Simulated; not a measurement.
**NbAu2: the effect of functional**

Crystal: NbAu2.

```
CELL_PARAMETERS angstrom
4.61000 0.00000 0.00000
-2.30500 3.99238 0.00000
0.00000 0.00000 2.72000
ATOMIC_POSITIONS crystal
Au 0.66667 0.33333 0.50000
Au 0.33333 0.66667 0.50000
Nb 0.00000 0.00000 0.00000
```

Alike in all runs:

* Program: an electronic-structure code
* Task: projected density of states
* Potentials or basis: built-in PAW
* k mesh: 4 × 4 × 6
* Occupations: fermi-dirac, width 0.05 eV
* Spin: no spin polarisation

```csv
functional,cutoff,pressure (GPa)
LDA,420 eV (not typed: the program's choice for these potentials),-3.4
PBEsol,420 eV (not typed: the program's choice for these potentials),?
r2SCAN,500 eV (not typed: the program's choice for these potentials),5.8
HSE06,420 eV (not typed: the program's choice for these potentials),4.0
PBE0,420 eV (not typed: the program's choice for these potentials),4.2
r2SCAN0,500 eV (not typed: the program's choice for these potentials),2.0
```

Task: What does the run with functional PBEsol give?

Result: Pressure 1.2 GPa.

Caveats: all runs use coarse meshes; the PAW data sets come from PBE, with cores solved anew for the run's functional, which leaves a small shift of forces and pressure; the thresholds are loose for stress (some runs).

Run times: 6 timed runs behind this (inputs of 3 atoms) took 5.8 to 75 s of wall time each (median 34 s), on 2 threads of Intel Xeon at 2.5 GHz (Skylake/Cascade Lake). Launch command: `dft run input.yaml --threads 2 --pin off --max-ram 5632MiB --backend cpu --events-out ev --progress --plain --runs-dir out`. The hosts were shared, and the program was a development build.
